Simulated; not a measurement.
# Rb2Si2S: a trial structure relaxed, part 3 of 3

The task: take a trial cell of Rb2Si2S to zero force and stress.

DFT PBE, scalar-relativistic, plane waves, PAW. Earlier steps stand in the parts before.

### 4 Final relaxation

The end of the coarse run is made exact in the group found at a tolerance of 0.06 Å and reduced to its primitive cell.

Contents of input.yaml:

```yaml
crystal:
  lattice:
    - [4.0427675132, 0.0, 0.0]
    - [-2.0213837566, 3.501139368, 0.0]
    - [0.0, 0.0, 11.3124925246]
  atoms:
    - { symbol: Rb, position: [0.6666666667, 0.3333333333, 0.182257033] }
    - { symbol: Rb, position: [0.3333333333, 0.6666666667, 0.817742967] }
    - { symbol: Si, position: [0.6666666667, 0.3333333333, 0.5229984668] }
    - { symbol: Si, position: [0.3333333333, 0.6666666667, 0.4770015332] }
    - { symbol: S, position: [0.0, 0.0, 0.0] }
basis:
  ecutwfc: 420
kpoints:
  mp_grid: { grid: [12, 12, 4] }
hamiltonian:
  xc: pbe
scf:
  occupations: { method: gaussian, width: 0.1 }
output:
  forces: true
  stress: true
  eigenvalues: true
  write_density: true
  write_potential: true
  elf: true
  volumetric_format: npy
relax:
  adjacent_minimum: "off"
  f_tol: 0.01
  max_steps: 80
  cell: { stress_tol: 0.05 }
```

The run is started by

```sh
dft run input.yaml --threads 1 --pin off --max-ram 2048MiB --backend cpu --events-out ev --progress --plain --runs-dir out
```

The program printed:

```text
Warning: RAYON_NUM_THREADS=1 ignored (pool sized by the plan → 1); use --threads N
Engine: dft, x86_64-unknown-linux-gnu
Pseudopotentials: kind: paw
Pseudopotential: Rb, paw, valence charge 9, recommended cutoff 420 eV (normal), Rb.paw
Pseudopotential: Si, paw, valence charge 4, recommended cutoff 420 eV (normal), Si.paw
Pseudopotential: S, paw, valence charge 6, recommended cutoff 420 eV (normal), S.paw
Functional definition: PBE
  parameter kappa = 0.804
  parameter beta = 0.06672455060314922
  exchange = pbe_x(kappa = kappa, mu = beta*pi^2/3)
  correlation = pbe_c(beta = beta)
Crystal: 5 atoms, lattice volume = 160.120 Å³
Basis set: ecut = 420 eV, 3109 PW (Γ), exchange–correlation on 60×60×160 points (8 copies of the dense FFT grid, shifted against one another)
Bands: 21, of which v1, the nominal top of the filled ones, is band 16 counted from 1 (15 counted from 0)
Symmetry: 12 space group operations
Space group: P-3m1 (ITA 164), of the structure as read, at distance tolerance 5.4e-5 Å
k-points: 69 of 576
Non-local potential: Rb, projectors of the file, l = 0: 3, l = 1: 2, l = 2: 2
Non-local potential: Si, projectors of the file, l = 0: 2, l = 1: 2, l = 2: 2
Non-local potential: S, projectors of the file, l = 0: 2, l = 1: 2, l = 2: 2
PAW form: soft (Blöchl's): semilocal exchange-correlation on the pseudo side does not see the compensation charge
PAW one-centre angular grid: Rb, 110 points (default); XC on 64 Gauss nodes
PAW one-centre angular grid: Si, 110 points (default); XC on 64 Gauss nodes
PAW one-centre angular grid: S, 110 points (default); XC on 64 Gauss nodes
Initial density: superposition of atomic densities (neutral atoms: chi_scale 0, normalization atom), corrected by the library's trained network
Initial wavefunctions: pseudopotential atomic-orbital guess
Functional: x = pbe(κ = 0.804, μ = 0.2195149727645171), c = pbe(β = 0.06672455060314922)
SCF iter   1: F=—  HF=-8709.274791 eV  |F-HF|=—  |Δ(HF+E_count)|=         —  Δρ=4.81e-3  dr2=2.29e-1  ethr=1.77e-3  ⟨swp⟩=6.5  Hψ=7929  notcnv=0
preconditioner: auto → LDOS  [metal: Δε(μ)=0.028 eV  Ē_g=9.643 eV  σ=0.100 eV  W_gap=0.16  n_scr=24 (ndim 8)  ℏωp=15.5 eV  f_vac=0.016  D(μ)=4.14/eV (n_scr^D=36)  β→1.0]
SCF iter   2: F=—  HF=-8709.262723 eV  |F-HF|=—  |Δ(HF+E_count)|=   1.21e-2  Δρ=8.70e-4  dr2=3.30e-3  ethr=7.16e-4  ⟨swp⟩=1.0  Hψ=2001  notcnv=0
SCF iter   3: F=—  HF=-8709.262709 eV  |F-HF|=—  |Δ(HF+E_count)|=   1.40e-5  Δρ=4.26e-4  dr2=1.52e-3  ethr=1.03e-5  ⟨swp⟩=2.8  Hψ=2295  notcnv=0
SCF iter   4: F=—  HF=-8709.262647 eV  |F-HF|=—  |Δ(HF+E_count)|=   6.24e-5  Δρ=1.19e-4  dr2=3.36e-5  ethr=4.74e-6  ⟨swp⟩=1.0  Hψ=1444  notcnv=0
SCF iter   5: F=—  HF=-8709.262675 eV  |F-HF|=—  |Δ(HF+E_count)|=   2.77e-5  Δρ=3.59e-5  dr2=3.21e-6  ethr=1.05e-7  ⟨swp⟩=2.0  Hψ=2356  notcnv=0
SCF iter   6: F=—  HF=-8709.262675 eV  |F-HF|=—  |Δ(HF+E_count)|=   5.47e-7  Δρ=6.57e-6  dr2=1.25e-7  ethr=1.00e-8  ⟨swp⟩=2.2  Hψ=2348  notcnv=0
SCF iter   7: F=-8709.262675 eV  HF=-8709.262675 eV  |F-HF|=1.12e-9  |Δ(HF+E_count)|=   5.89e-8  Δρ=1.44e-6  dr2=4.53e-9  ethr=3.13e-10  ⟨swp⟩=12.9  Hψ=11430  notcnv=0
SCF 1 converged in 7 iterations: F = -8709.262675 eV  dr2 = 4.53e-9
relax step   1: F+E_penalty+E_count = -8709.26267527 eV  Δ(F+E_penalty+E_count) = +0.000e0 eV  max|allowed force component| = 2.092e-2 eV/Å  Δτ_max = 0.0000 Å  P = +0.112 GPa  Ω = 160.120 Å³  (7 SCF iters, dr2 threshold 1.00e-7 eV, accepted)
Crystal: 5 atoms, lattice volume = 160.845 Å³
Initial density: handed on by an earlier stage of this run
Initial wavefunctions: those handed on with the density
iter 1 solved again at ethr=3.36e-6 eV; its pass at ethr=3.10e-3 eV (dr2=1.07e-3 eV) is discarded
SCF iter   1: F=—  HF=-8709.263404 eV  |F-HF|=—  |Δ(HF+E_count)|=         —  Δρ=2.56e-4  dr2=9.41e-4  ethr=3.36e-6  ⟨swp⟩=2.0  Hψ=8216  notcnv=0
preconditioner: auto → LDOS  [metal: Δε(μ)=0.005 eV  Ē_g=9.624 eV  σ=0.100 eV  W_gap=0.03  n_scr=24 (ndim 8)  ℏωp=15.5 eV  f_vac=0.025  D(μ)=3.95/eV (n_scr^D=36)  β→1.0]
SCF iter   2: F=—  HF=-8709.263354 eV  |F-HF|=—  |Δ(HF+E_count)|=   5.06e-5  Δρ=4.38e-5  dr2=3.07e-6  ethr=2.94e-6  ⟨swp⟩=1.0  Hψ=1452  notcnv=0
SCF iter   3: F=—  HF=-8709.263385 eV  |F-HF|=—  |Δ(HF+E_count)|=   3.12e-5  Δρ=2.87e-5  dr2=6.85e-6  ethr=5.39e-10  ⟨swp⟩=13.7  Hψ=14808  notcnv=0
SCF iter   4: F=-8709.263384 eV  HF=-8709.263384 eV  |F-HF|=5.47e-8  |Δ(HF+E_count)|=   5.82e-7  Δρ=5.53e-6  dr2=9.70e-8  ethr=5.39e-10  ⟨swp⟩=7.7  Hψ=10425  notcnv=0
SCF 2 converged in 4 iterations: F = -8709.263384 eV  dr2 = 9.70e-8
relax step   2: F+E_penalty+E_count = -8709.26338433 eV  Δ(F+E_penalty+E_count) = -7.091e-4 eV  max|allowed force component| = 3.606e-3 eV/Å  Δτ_max = 0.0043 Å  P = +0.013 GPa  Ω = 160.845 Å³  energy of the carried Pulay correction = -2.441e-5 eV  (4 SCF iters, dr2 threshold 1.72e-7 eV, accepted)
Crystal: 5 atoms, lattice volume = 161.016 Å³
Basis set: ecut = 420 eV, 3111 PW (Γ), exchange–correlation on 60×60×160 points (8 copies of the dense FFT grid, shifted against one another)
iter 1 solved again at ethr=1.01e-7 eV; its pass at ethr=3.10e-3 eV (dr2=3.23e-5 eV) is discarded
SCF iter   1: F=—  HF=-8709.263395 eV  |F-HF|=—  |Δ(HF+E_count)|=         —  Δρ=5.25e-5  dr2=2.12e-5  ethr=1.01e-7  ⟨swp⟩=3.0  Hψ=9127  notcnv=0
preconditioner: auto → LDOS  [metal: Δε(μ)=0.004 eV  Ē_g=9.629 eV  σ=0.100 eV  W_gap=0.02  n_scr=24 (ndim 8)  ℏωp=15.5 eV  f_vac=0.024  D(μ)=3.92/eV (n_scr^D=24)  β→1.0]
SCF iter   2: F=—  HF=-8709.263426 eV  |F-HF|=—  |Δ(HF+E_count)|=   3.10e-5  Δρ=2.15e-5  dr2=9.84e-7  ethr=6.62e-8  ⟨swp⟩=2.7  Hψ=2411  notcnv=0
SCF iter   3: F=—  HF=-8709.263425 eV  |F-HF|=—  |Δ(HF+E_count)|=   5.40e-7  Δρ=7.83e-6  dr2=1.69e-7  ethr=3.08e-9  ⟨swp⟩=2.2  Hψ=2528  notcnv=0
SCF iter   4: F=—  HF=-8709.263425 eV  |F-HF|=—  |Δ(HF+E_count)|=   4.01e-8  Δρ=1.73e-6  dr2=2.41e-8  ethr=5.28e-10  ⟨swp⟩=2.0  Hψ=2302  notcnv=0
SCF iter   5: F=-8709.263425 eV  HF=-8709.263425 eV  |F-HF|=1.35e-10  |Δ(HF+E_count)|=  6.49e-10  Δρ=4.21e-7  dr2=5.05e-10  ethr=2.73e-11  ⟨swp⟩=8.8  Hψ=9537  notcnv=0
SCF 3 converged in 5 iterations: F = -8709.263425 eV  dr2 = 5.05e-10
relax step   3: F+E_penalty+E_count = -8709.26342497 eV  Δ(F+E_penalty+E_count) = -4.063e-5 eV  max|allowed force component| = 1.341e-3 eV/Å  Δτ_max = 0.0011 Å  P = -0.001 GPa  Ω = 161.016 Å³  energy of the carried Pulay correction = -3.018e-5 eV  (5 SCF iters, dr2 threshold 8.74e-9 eV, accepted)
Initial wavefunctions: pseudopotential atomic-orbital guess (no wavefunctions were taken with the density)
iter 1 solved again at ethr=5.66e-7 eV; its pass at ethr=3.10e-3 eV (dr2=1.81e-4 eV) is discarded
SCF iter   1: F=—  HF=-8709.263422 eV  |F-HF|=—  |Δ(HF+E_count)|=         —  Δρ=2.89e-6  dr2=3.63e-9  ethr=5.66e-7  ⟨swp⟩=3.0  Hψ=12074  notcnv=0
eigensolver tolerance schedule: the retry pair's looser diagonalisation over-reported the residual by 49945.21 of it (diagonalisation noise at an unbounded share of the residual, at the tolerance the schedule requests for it); recorded, not acted on — ethr = c·dr2/N_el stays at c = 1.0e-1
preconditioner: auto → LDOS  [metal: Δε(μ)=0.004 eV  Ē_g=9.630 eV  σ=0.100 eV  W_gap=0.02  n_scr=24 (ndim 8)  ℏωp=15.5 eV  f_vac=0.024  D(μ)=3.92/eV (n_scr^D=24)  β→1.0]
SCF iter   2: F=—  HF=-8709.263458 eV  |F-HF|=—  |Δ(HF+E_count)|=   3.55e-5  Δρ=2.00e-6  dr2=5.46e-9  ethr=1.13e-11  ⟨swp⟩=4.0  Hψ=4183  notcnv=0
SCF iter   3: F=—  HF=-8709.263458 eV  |F-HF|=—  |Δ(HF+E_count)|=   1.43e-9  Δρ=7.40e-7  dr2=5.36e-10  ethr=1.13e-11  ⟨swp⟩=2.4  Hψ=2368  notcnv=0
SCF iter   4: F=—  HF=-8709.263458 eV  |F-HF|=—  |Δ(HF+E_count)|=  6.91e-11  Δρ=2.99e-7  dr2=1.26e-10  ethr=1.67e-12  ⟨swp⟩=2.4  Hψ=2588  notcnv=0
SCF iter   5: F=-8709.263458 eV  HF=-8709.263458 eV  |F-HF|=0.00e0  |Δ(HF+E_count)|=  2.18e-11  Δρ=4.96e-8  dr2=5.69e-12  ethr=1.00e-12  ⟨swp⟩=7.7  Hψ=8692  notcnv=0
SCF 4 converged in 5 iterations: F = -8709.263458 eV  dr2 = 5.69e-12
relax step   4: F+E_penalty+E_count = -8709.26345770 eV  Δ(F+E_penalty+E_count) = -3.273e-5 eV  max|allowed force component| = 1.347e-3 eV/Å  Δτ_max = 0.0000 Å  P = -0.001 GPa  Ω = 161.016 Å³  stress off target by 1.05e-3 GPa  SCF on the basis re-selected at this cell (its energy is not comparable with the rows above)  (5 SCF iters)
basis re-selected at this cell: Δ(F+E_penalty+E_count) = -3.273e-5 eV, ΔP = +0.000 GPa vs the last step (what re-selecting the basis moved, of the pressure what is left beyond the Pulay correction that the steps carried, after the strain that the cell walked since its last selection, with what the two solves' SCF thresholds leave and, on support functions, any second-order correction that the steps lacked; it is no measure of the basis error at this ecutwfc). This SCF's stress stands 1.05e-3 GPa from its target on what of the cell is left free (relax.cell.stress_tol is 5.00e-2 GPa) and its largest allowed force component is 1.35e-3 eV/Å (relax.f_tol is 1.00e-2 eV/Å): within both
SCF converged after 5 iterations
Free energy (F): -8709.263458 eV
Harris-Foulkes:  -8709.263458 eV  (|F-HF|=0.00e0)
Internal energy: -8709.243842 eV  (E = F + TS)
E sigma→0 (E₀):  -8709.253650 eV
Entropy (-TS):   -0.019616 eV (-3.923 meV/atom)
Fermi energy:    4.266664 eV
--- Per-component energies (eV) ---
  E_band       = -164.205944
  E_kinetic    = 570.556859
  E_local      = -1502.969580  (includes V_loc(G=0)·N_el)
  E_nonlocal   = 426.066994
  E_hartree    = 439.408581
  E_xc         = -467.745338
  E_vxc        = -453.456754  (∫ρ·V_xc dr)
  E_paw        = -6861.253158  (= ΣΔE_a)
  E_vpaw       = -83.220627  (= ΣTr[D̂ρ^β])
  E_aug_tail   = 0.000013  (compensation charges beyond the density's cutoff)
  E_ewald      = -1313.308213
  E_smearing   = -0.019616  (= −TS)
  E_closure    = 0.000000  (closes the sum)
  Σ components = -8709.263458   (vs F -8709.263458, Δ=0.00e0)
--- Forces (eV/Å), atoms counted from 1 ---
  atom   1  Rb     0.00000000     0.00000000    -0.00006192
  atom   2  Rb    -0.00000000    -0.00000000     0.00006192
  atom   3  Si     0.00000000     0.00000000    -0.00134701
  atom   4  Si    -0.00000000    -0.00000000     0.00134701
  atom   5  S      0.00000000     0.00000000     0.00000000
  max |Σ_I F_I| component: 1.85e-17 eV/Å
--- Stress (GPa, compression-positive) ---
       -0.000563      -0.000000       0.000000
        0.000000      -0.000563      -0.000000
        0.000000       0.000000      -0.001050
  P = ⅓ Tr σ = -0.0007 GPa (-0.007 kbar)
--- Band table (eV; the first three rows and the last of 69) ---
  k-point 0: bands = ["-22.3267", "-22.3198", "-7.3523", "-6.5450", "-6.4179", "-6.2449", "-6.2449", "-6.2431", "-6.2431", "-5.2026", "0.6553", "2.7164", "2.7164", "2.9762", "4.4407", "4.4407", "4.6990", "5.2705", "6.7385", "6.7385", "8.0311"]
  k-point 1: bands = ["-22.3267", "-22.3198", "-7.3364", "-6.6807", "-6.2746", "-6.2448", "-6.2448", "-6.2431", "-6.2431", "-5.2286", "0.6766", "2.7163", "2.7163", "2.8981", "4.4413", "4.4413", "4.6980", "5.5119", "6.7380", "6.7380", "7.2583"]
  k-point 2: bands = ["-22.3267", "-22.3198", "-7.3185", "-6.7597", "-6.2448", "-6.2448", "-6.2432", "-6.2432", "-6.1878", "-5.2567", "0.6985", "2.7161", "2.7161", "2.8249", "4.4418", "4.4418", "4.6972", "5.8702", "6.7211", "6.7375", "6.7375"]
  k-point 68: bands = ["-22.2655", "-22.2655", "-7.1545", "-6.6760", "-6.6562", "-6.6562", "-6.3341", "-6.3341", "-5.3496", "-3.6319", "-3.6319", "-0.1097", "3.2959", "3.2959", "3.5357", "3.5357", "3.5392", "6.8992", "8.6392", "8.8407", "8.8407"]
--- Relaxed structure (3 steps of the walk, 3 accepted, 1 SCFs on fresh bases) ---
  F+E_penalty+E_count = -8709.26345770 eV   max|allowed force component| = 1.347e-3 eV/Å   (the final SCF, on the basis selected at the relaxed cell)
  cell:  # Å, volume = 161.0164 Å³
    - [4.042760006209427, 0.0, 0.0]
    - [-2.0213800031047136, 3.501132866781099, -2.5166146394819153e-32]
    - [0.0, -8.131405609424984e-32, 11.375840536431658]
  atoms:
    - { symbol: Rb, position: [0.6666666666666666, 0.3333333333333333, 0.18207134774555409] }
    - { symbol: Rb, position: [0.3333333333333333, 0.6666666666666666, 0.817928652254446] }
    - { symbol: Si, position: [0.6666666666666666, 0.3333333333333333, 0.5225285162377751] }
    - { symbol: Si, position: [0.3333333333333333, 0.6666666666666666, 0.47747148376222487] }
    - { symbol: S, position: [-2.3549351622858754e-34, -6.2343151020513e-34, -7.667291148279214e-21] }
```

It took 69 s on 1 thread of Intel Xeon Platinum 8259CL at 2.50GHz (Skylake/Cascade Lake), shared host; peak memory 0.59 GiB.

The steps of the relaxation:

| step | energy from step 1 (eV/cell) | largest force component (eV/Å) | pressure (GPa) | volume (Å³) |
| --- | --- | --- | --- | --- |
| 1 | 0.0000 | 0.0209 | 0.11 | 160.12 |
| 2 | -0.0007 | 0.0036 | 0.01 | 160.84 |
| 3 | -0.0007 | 0.0013 | 0.00 | 161.02 |
| 4 | -0.0008 | 0.0013 | 0.00 | 161.02 |

Step 1 is the start. Step 4 repeats the geometry before it on a plane-wave basis chosen anew for that cell, so its energy need not be comparable with the rows above.

|  | before | after | change |
| --- | --- | --- | --- |
| a (Å) | 4.043 | 4.043 | 0.0 % |
| b (Å) | 4.043 | 4.043 | 0.0 % |
| c (Å) | 11.312 | 11.376 | +0.6 % |
| volume (Å³/atom) | 32.02 | 32.20 | +0.6 % |
| shortest distance (Å) | 2.391 | 2.390 | -0.1 % |
| space group (0.01 Å) | P-3m1 | P-3m1 | same |

Forces and stress were held to the start's 12 operations: a distortion of lower symmetry was not tested.

Density in a lattice plane of the grid's cell (edges 4.04 and 11.38 Å, at 0.333 of the third edge), which holds Rb and Si.

Ten even steps from '0' (0.01 e/Å³) to '9' (2.04 e/Å³):
```
00000000
00000000
01000000
01000000
00000000
00000000
00000000
00001110
00011011
10011011
00011111
00000000
00000000
00000000
00002651
00017895
00016994
00001330
00000000
01100000
```
Columns run along the first of these edges and rows up along the second, over one cell in 8 and 20 even steps from the bottom left corner. Atoms in the plane (fractional): Rb at (0.67, 0.18), Si at (0.67, 0.52).

ELF in the same plane.

Ten even steps from '0' (0.00) to '9' (0.87):
```
56641002
01100000
14310000
47630000
24410000
00001330
20038996
62379999
74587558
85697338
76688668
66655555
23310001
00001431
20049998
40079269
10059689
04306993
58830000
79861003
```
Columns run along the first of these edges and rows up along the second, over one cell in 8 and 20 even steps from the bottom left corner. Atoms in the plane (fractional): Rb at (0.67, 0.18), Si at (0.67, 0.52).

Both are smooth fields of the valence electrons: close to the nuclei they are not physical.

Maxima of ELF outside the ion cores: 0.92 on the Si–Si line, 1.0 Å from Si; 0.90 beside Si, off the lines to its neighbours, 1.0 Å from Si; 0.88 in the shell around S, 0.9 Å from S.

### 5 Changing settings: mp_grid.shift [0.5, 0.5, 0.5], occupations.method fermi_dirac, occupations.width 0.05

Contents of input.yaml:

```yaml
crystal:
  lattice:
    - [4.0427600062, 0.0, 0.0]
    - [-2.0213800031, 3.5011328668, 0.0]
    - [0.0, 0.0, 11.3758405364]
  atoms:
    - { symbol: Rb, position: [0.6666666667, 0.3333333333, 0.1820713477] }
    - { symbol: Rb, position: [0.3333333333, 0.6666666667, 0.8179286523] }
    - { symbol: Si, position: [0.6666666667, 0.3333333333, 0.5225285162] }
    - { symbol: Si, position: [0.3333333333, 0.6666666667, 0.4774714838] }
    - { symbol: S, position: [0.0, 0.0, 0.0] }
basis:
  ecutwfc: 420
kpoints:
  mp_grid: { grid: [12, 12, 4], shift: [0.5, 0.5, 0.5] }
hamiltonian:
  xc: pbe
scf:
  occupations: { method: fermi_dirac, width: 0.05 }
output:
  forces: true
  eigenvalues: true
  stress: true
```

The run is started by

```sh
dft run input.yaml --threads 1 --pin off --max-ram 2048MiB --backend cpu --events-out ev --progress --plain --runs-dir out
```

The program printed (excerpt; [...] marks lines left out):

```text
Warning: crystal.symmetry: narrowed to the stabiliser of the k-point mesh — unitary ops 12 → 4; excluded 8 operations that carry a point of the 12×12×4 mesh (shift [0.5, 0.5, 0.5]) off the mesh (the run samples exactly the mesh kpoints.mp_grid names, as under crystal.symmetry.detect: [...]
Warning: RAYON_NUM_THREADS=1 ignored (pool sized by the plan → 1); use --threads N
[...]
Pseudopotentials: kind: paw
Pseudopotential: Rb, paw, valence charge 9, recommended cutoff 420 eV (normal), Rb.paw
Pseudopotential: Si, paw, valence charge 4, recommended cutoff 420 eV (normal), Si.paw
[...]
  atom   3  Si    -0.01359909     0.00785144     0.00247799
  atom   4  Si     0.01359909    -0.00785144    -0.00247799
  atom   5  S      0.00000000     0.00000000     0.00000000
[...]
--- Stress (GPa, compression-positive) ---
        0.026852       0.008614      -0.008079
        0.008614       0.036798       0.004665
       -0.008079       0.004664      -0.009954
  P = ⅓ Tr σ = 0.0179 GPa (0.179 kbar)
--- Band table (eV; the first three rows and the last of 156) ---
  k-point 0: bands = ["-22.3286", "-22.3219", "-7.3370", "-6.5648", "-6.3589", "-6.2835", "-6.2590", "-6.2549", "-6.2541", "-5.2109", "0.6958", "2.2066", "2.6273", "2.9909", "4.2953", "4.4128", "5.1779", "5.4251", "6.7005", "6.9682", "7.7002"]
[...]
```

Run time: 31 s. Hardware: 1 thread of Intel Xeon Platinum 8259CL at 2.50GHz (Skylake/Cascade Lake), shared host; peak memory 0.73 GiB.

| run | ending | energy change | pressure (GPa) | gap (eV) | force (eV/Å) | cycles | time |
| --- | --- | --- | --- | --- | --- | --- | --- |
| step 4 | converged | 0 | 0.0 | 0.00 | 0.00 | - | 69 s |
| variant | converged | +0.6 meV/atom (σ→0) | 0.0 | 0.00 | 0.02 | 7 | 31 s |

Changing the k-point mesh and smearing moves the energy by +0.6 meV/atom (σ→0 values). More than one kind of setting changed, and this run alone doesn't tell their shares apart.

### 6 Summary of results

The summary covers parts 1 to 3. Changes of volume or cell count from the first structure of part 1.

| quantity | value |
| --- | --- |
| symmetry at the end (tolerance 0.05 Å) | space group P-3m1 (No. 164) |
| conventional cell | a = 4.043 Å, b = 4.043 Å, c = 11.376 Å, α = 90.00°, β = 90.00°, γ = 120.00° |
| volume | 32.20 Å³/atom |
| energy over the elements | -0.18 eV/atom |
| gap on the mesh | none (metal) |

What this shows: The space group P-3m1 (No. 164) is kept, and the volume per atom shrinks by 7.3 % from the first guess. A negative formation energy is needed for stability but isn't enough; other structures and compounds were not set against it here. No finished test with a distortion of lower symmetry is shown, so the end may be a saddle point. The final runs have no spin polarisation, so no magnetic state was tried and one may lie lower.
